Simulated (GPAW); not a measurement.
Set up this calculation in GPAW 26.7.0, as an ASE script.

* Task: relaxation of cell and atoms
* Functional: PBEsol
* Dispersion: D3(BJ)
* Potentials or basis: PAW data sets generated in the run's folder for this functional
* Cutoff: 800 eV
* Basis: pw
* k mesh: 5 × 5 × 5
* Occupations: fermi-dirac, width 0.05 eV
* Spin: no spin polarisation
* Maxiter: 150
* Optimizer: BFGS
* Fmax: 0.02 eV/Å
* Max steps: 60
* Convergence: density=1e-05 forces=0.0001

The system is Mg3GaO4.

```xyz
8
Lattice="4.3635 0.0000 0.0000 0.0000 4.3635 0.0000 0.0000 0.0000 4.3635" Properties=species:S:1:pos:R:3 pbc="T T T"
Ga    0.0000    0.0000    0.0000
Mg    2.1817    2.1817    0.0000
Mg    2.1817    0.0000    2.1817
Mg    0.0000    2.1817    2.1817
O     0.0000    2.1817    0.0000
O     0.0000    0.0000    2.1817
O     2.1817    2.1817    2.1817
O     2.1817    0.0000    0.0000
```

The cell comes from a database or a generator and needn't be the stable form of this composition.

The input as run:

run.py

```python
from ase import Atoms
from ase.calculators.mixing import SumCalculator
from ase.filters import FrechetCellFilter
from ase.io import write
from ase.optimize import BFGS
from dftd3.ase import DFTD3
from gpaw import GPAW, PW, setup_paths

setup_paths.insert(0, '.')

atoms = Atoms(['Ga', 'Mg', 'Mg', 'Mg', 'O', 'O', 'O', 'O'],
              cell=[[4.363491, 0.0, 0.0],
                    [0.0, 4.363491, 0.0],
                    [0.0, 0.0, 4.363491]],
              scaled_positions=[[0.0, 0.0, 0.0],
                                [0.5, 0.5, 0.0],
                                [0.5, 0.0, 0.5],
                                [0.0, 0.5, 0.5],
                                [0.0, 0.5, 0.0],
                                [0.0, 0.0, 0.5],
                                [0.5, 0.5, 0.5],
                                [0.5, 0.0, 0.0]],
              pbc=True)

calc = GPAW(mode=PW(800),
            xc='PBEsol',
            kpts={'size': (5, 5, 5), 'gamma': True},
            occupations={'name': 'fermi-dirac', 'width': 0.05},
            nbands=48,
            convergence={'density': 1e-05, 'forces': 0.0001},
            maxiter=150,
            txt='gpaw.txt')
atoms.calc = SumCalculator([calc, DFTD3(method='pbesol', damping='d3bj')])
opt = BFGS(FrechetCellFilter(atoms), trajectory='relax.traj', logfile='-')
done = opt.run(fmax=0.02, steps=60)
calc.write('gs.gpw')
write('result.traj', atoms)
print('Converged:', done)
print('Cell:', atoms.cell.cellpar().round(4))
print('Volume:', round(atoms.get_volume(), 4))
print(atoms.get_scaled_positions().round(5))
```

Potentials or basis: PAW data sets generated in the run's folder for this functional, pw.

The run is started by

```sh
$ gpaw-setup -f PBEsol Ga Mg O
$ OMP_NUM_THREADS=1 python run.py
```

It gave:

- Relaxed volume: 9.87 Å³/atom
- Relaxed cell: a = 4.290 Å, b = 4.290 Å, c = 4.290 Å, α = 90.00°, β = 90.00°, γ = 90.00°
- Space group after relaxing (to 0.05 Å): Pm-3m (No. 221)
- Energy gained by relaxing: 12.5 meV/atom
- Ionic steps: 4
- Pressure after relaxing: 0.0 GPa
- Band gap on the k mesh: none (metal or under the smearing width)
- Dispersion energy per atom: -0.233 eV

Caveat: the data sets keep Ga 3d, Li 1s and Be 1s frozen, and some such compounds lay over 1.5 % in volume off other programs; the real-space grid changes only in steps as the cell moves; an odd number of electrons without spin polarisation forces a metal; a magnetic or distorted state may lie lower; pairwise dispersion overbinds metals, which lowers pressure and volume.

It took 120 s on 1 thread of Arm Neoverse V2, on a shared host, peak memory 0.28 GiB.
